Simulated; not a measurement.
**GeN₂H (quartet): inputs that go wrong**

3 inputs are run for GeN₂H (quartet) as typed; the log has to tell whether the result can be used and what must change.

The runs use an electronic-structure code, Gaussian basis; the settings change from run to run.

36 further runs of the same task are left out: 5 for a known fault of the program, 14 that didn't finish, 17 set aside as unsound or not needed.

## (1) The geometry

The geometry is a PBE0/def2-TZVP stationary point (not a proven minimum). No spin-orbit coupling is included. The filled d shell of Ge may be among the frozen orbitals whatever the setting's name suggests; the logs give the count.

4 atoms, charge 0, spin multiplicity 4.

Atoms are counted from 1 here; the program's logs count them from 0.

Bond lengths: Ge1–N2 1.956 Å, N2–N3 1.244 Å, N2–H4 1.030 Å. Angles: Ge1–N2–N3 132.1°, Ge1–N2–H4 113.3°, N3–N2–H4 114.6°.

## (2) Attempt 1

in.yaml

```yaml
crystal:
  periodic: [false, false, false]
  atoms:
    - {symbol: Ge, position_ang: [0.000000, -0.021938, 0.687166]}
    - {symbol: N, position_ang: [0.000000, 0.374628, -1.228580]}
    - {symbol: N, position_ang: [0.000000, -0.360400, -2.231759]}
    - {symbol: H, position_ang: [0.000000, 1.383317, -1.436414]}
basis:
  gaussian: {orbitals: 6-31G, fitting: {mean_field: def2-universal-jkfit}, point_charges: [{charge: -1.00, position_ang: [3.683, 0.176, 0.781]}]}
correlation: {method: sc_nevpt2, electrons: outside_noble_gas, active_space: {window: {electrons: 5, orbitals: 5}}}
accuracy: high
scf: {lower_state_search: full}
magnetization: {spin_polarized: true, initial_magnetization: 3}
```

On the command line:

```sh
dft run in.yaml --threads 1 --pin off --events-out ev --progress --plain --max-ram 2393MiB
```

What it wrote:

```text
Error: invalid value for `correlation.active_space`: it starts from restricted Hartree–Fock orbitals; set hamiltonian.xc: hf without magnetization.spin_polarized
```

Wall time 0.03 s (1 thread of Arm Neoverse N1, shared host).

What is wrong: The run was refused. An active space is asked on unrestricted orbitals. Cure: drop spin_polarized: true.

## (3) Attempt 2

in.yaml

```yaml
crystal:
  periodic: [false, false, false]
  atoms:
    - {symbol: Ge, position_ang: [0.000000, -0.021938, 0.687166]}
    - {symbol: N, position_ang: [0.000000, 0.374628, -1.228580]}
    - {symbol: N, position_ang: [0.000000, -0.360400, -2.231759]}
    - {symbol: H, position_ang: [0.000000, 1.383317, -1.436414]}
basis:
  gaussian: {orbitals: cc-pVDZ}
magnetization: {spin_polarized: false, initial_magnetization: 3}
correlation: {method: sc_nevpt2, electrons: valence, active_space: {window: {electrons: 2, orbitals: 200}}}
scf: {omitted_lower_state_checks: [cluster_reference]}
```

Same command.

What it wrote:

```text
Functional definition: HF
  name "HF"
  cite "Fock, Z. Phys. 61, 126 (1930) doi:10.1007/BF01340294"
  parent pbe
  exchange = exact_x
  correlation = 0
these checks for a lower state are left out or cut short: cluster_reference
645 factors; integrals over basis functions are off by at most 1.4e-3 eV
mean field evaluation 1: about -59447.2892 eV, gradient 1.6e1 eV
mean field evaluation 2: about -59447.3727 eV, gradient 1.6e1 eV
mean field evaluation 4: about -59448.9800 eV, gradient 3.1e0 eV
mean field evaluation 8: about -59449.1997 eV, gradient 1.1e0 eV
mean field evaluation 16: about -59449.2457 eV, gradient 1.9e-6 eV
mean field evaluation 32: about -59448.3554 eV, gradient 1.6e-3 eV
mean field evaluation 64: about -59446.1928 eV, gradient 6.8e0 eV
mean field evaluation 96: about -59437.8227 eV, gradient 2.8e1 eV
mean field evaluation 128: about -59449.2463 eV, gradient 1.2e-1 eV
mean field -59449.24568490 eV, -2184.7194827741 hartree, gradient 1.6e-6 eV, S^2 3.750000; 9 other end points of the search recorded, 0 dependent functions left out
reference -59449.24568490 eV, -2184.7194827741 hartree; 25, 22 occupied and 35, 38 virtual orbitals, 645 factors
Error: 2 electrons in 200 orbitals form no window around the highest filled level of the reference
```

It took 8.5 s on 1 thread of Arm Neoverse N1, shared host.

**Diagnosis.** The run stopped with an error. The active window can't be built from these electrons and orbitals. To mend it, choose counts that fit the spin, the electrons and the basis.

## (4) Attempt 3

in.yaml

```yaml
crystal:
  periodic: [false, false, false]
  atoms:
    - {symbol: Ge, position_ang: [0.000000, -0.021938, 0.687166]}
    - {symbol: N, position_ang: [0.000000, 0.374628, -1.228580]}
    - {symbol: N, position_ang: [0.000000, -0.360400, -2.231759]}
    - {symbol: H, position_ang: [0.000000, 1.383317, -1.436414]}
basis:
  gaussian: {orbitals: 6-31G, point_charges: [{charge: 0.50, position_ang: [3.705, 0.869, -0.374]}]}
magnetization: {spin_polarized: false, initial_magnetization: 3}
correlation: {active_space: {window: {electrons: 5, orbitals: 5}, states: [{multiplicity: 4, weights: []}]}}
accuracy: high
scf: {omitted_lower_state_checks: [cluster_reference]}
```

Same command.

What it wrote:

```text
Error: set 0 has no weights, but each of its states needs one positive weight
```

Run time: 0.03 s. Hardware: 1 thread of Arm Neoverse N1, shared host.

**Diagnosis.** The run was refused. The list of states asked for (weights, spin or count) can't be met. To mend it, mend what the message names.

## (5) Summary

| attempt | level | ended | cause | time |
| --- | --- | --- | --- | --- |
| 1 | NEVPT2(5,5)/6-31G | refused | an active space is asked on unrestricted orbitals | 0.03 s |
| 2 | NEVPT2(2,200)/cc-pVDZ | stopped by an error | the active window can't be built from these electrons and orbitals | 8.5 s |
| 3 | CASSCF(5,5)/6-31G | refused | the list of states asked for (weights, spin or count) can't be met | 0.03 s |

2 refused, 1 stopped by an error.
